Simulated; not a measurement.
# Ti2O: a relaxation

Aim: relax the cell and atoms of Ti2O.

Program: an electronic-structure code. Level of theory: DFT r2SCAN+U, scalar-relativistic, plane waves, PAW. These are calculated values, not measurements.

1 further run of the same task is left out (it didn't finish).

**1. The starting structure**

It takes space group P-3m1 (No. 164, trigonal). The conventional cell has a = 2.919 Å, b = 2.919 Å, c = 4.713 Å, α = 90.00°, β = 90.00°, γ = 120.00°. Ti (site symmetry 3m) has 3 O at 2.14 Å as nearest neighbours. O (site symmetry -3m) is surrounded by 6 Ti at 2.14 Å.

Structure file:

```cif
data_structure
_symmetry_space_group_name_H-M 'P-3m1'
_symmetry_Int_Tables_number 164
_cell_length_a 2.9194
_cell_length_b 2.9194
_cell_length_c 4.7130
_cell_angle_alpha 90.000
_cell_angle_beta 90.000
_cell_angle_gamma 120.000
_cell_volume 34.79
loop_
_atom_site_label
_atom_site_type_symbol
_atom_site_symmetry_multiplicity
_atom_site_Wyckoff_symbol
_atom_site_fract_x
_atom_site_fract_y
_atom_site_fract_z
_atom_site_occupancy
Ti1 Ti 2 d 0.66667 0.33333 0.27874 1
O1 O 1 a 0.00000 0.00000 0.00000 1
```

The structure comes from the Crystallography Open Database.

**2. Quick check of gap, pressure and forces**

input.yaml reads:

```yaml
crystal:
  lattice:
    - [2.9193980238, 0.0, 0.0]
    - [-1.4596990119, 2.5282728524, 0.0]
    - [0.0, 0.0, 4.713]
  atoms:
    - { symbol: Ti, position: [0.6666666667, 0.3333333333, 0.27874], spin: 1.0 }
    - { symbol: Ti, position: [0.3333333333, 0.6666666667, 0.72126], spin: 1.0 }
    - { symbol: O, position: [0.0, 0.0, 0.0] }
basis:
  ecutwfc: 500
kpoints:
  mp_grid: { grid: [6, 6, 4] }
hamiltonian:
  xc: r2scan
  hubbard: { sites: [{ species: Ti, l: d, u_eff: 4.0 }] }
scf:
  occupations: { method: gaussian, width: 0.1 }
  lower_state_search: "off"
output:
  forces: true
  stress: true
  eigenvalues: true
  populations: true
magnetization:
  spin_polarized: true
```

The run is started by

```console
$ dft run input.yaml --threads 1 --pin off --max-ram 2560MiB --backend cpu --events-out ev --progress --plain --runs-dir out
```

Output (excerpt; [...] marks lines left out):

```text
[...]
this state was not tested for a lower state beside it, because the mixer in use, unlike msr1, does not test its closes by its own steps (another_mixer; see scf.mixing.algorithm and scf.lower_state_search)
SCF converged after 25 iterations
Magnetization: 0.0992 μB (15.0496 up, 14.9504 down)
Absolute magnetization: 0.1339 μB (∫|ρ↑−ρ↓|, with the PAW one-centre terms)
Spin contamination: 0.0072 ħ² per cell (⟨S²⟩ above its minimum at these occupations)
Per-site moments (μB) at R_I (Å): [(0.03748260487954314, 0.8815129394801346), (0.03748260487954319, 0.8815129394801346), (-3.877388208372058e-5, 0.8815129394801346)]
Free energy (F): -5572.533613 eV
[...]
Fermi energy:    16.969113 eV
[...]
--- Forces (eV/Å), atoms counted from 1 ---
  atom   1  Ti    -0.00000000     0.00000000    -0.87823685
  atom   2  Ti     0.00000000    -0.00000000     0.87823685
  atom   3  O      0.00000000     0.00000000     0.00000000
[...]
--- Stress (GPa, compression-positive) ---
       11.604502       0.000000       0.000000
       -0.000000      11.604502       0.000000
        0.000000       0.000000      21.560249
  P = ⅓ Tr σ = 14.9231 GPa (149.231 kbar)
--- Band table (eV; the first three rows and the last of 48) ---
[... band rows left out ...]
[...]
Occupation matrices written to <dir>
--- Löwdin populations: 3 sites ---
  site symbol       q [e]    m [muB]
     0     Ti     11.4473     0.0517
     1     Ti     11.4473     0.0517
     2      O      6.8284    -0.0011
  spilling = 0.009234 (of n_electrons = 30.000000)
```

It took 11 s on 1 thread of Intel Xeon Platinum 8559C (Emerald Rapids), shared host; peak memory 0.49 GiB.

Per atom:

```
atom  moment in the atom's sphere (μB)  Löwdin electrons
 Ti1                              0.04             11.45
 Ti2                              0.04             11.45
  O3                              0.00              6.83
```

The Löwdin counts miss 0.28 of the 30 electrons, which the atomic orbitals do not span, so they are no charges.

Read-out: pressure 14.9 GPa, largest force 0.88 eV/Å, gap on this mesh none (metal). Stress or forces are large, so a loose relaxation on a coarse mesh comes first.

(Continued in part 2 of 3.)
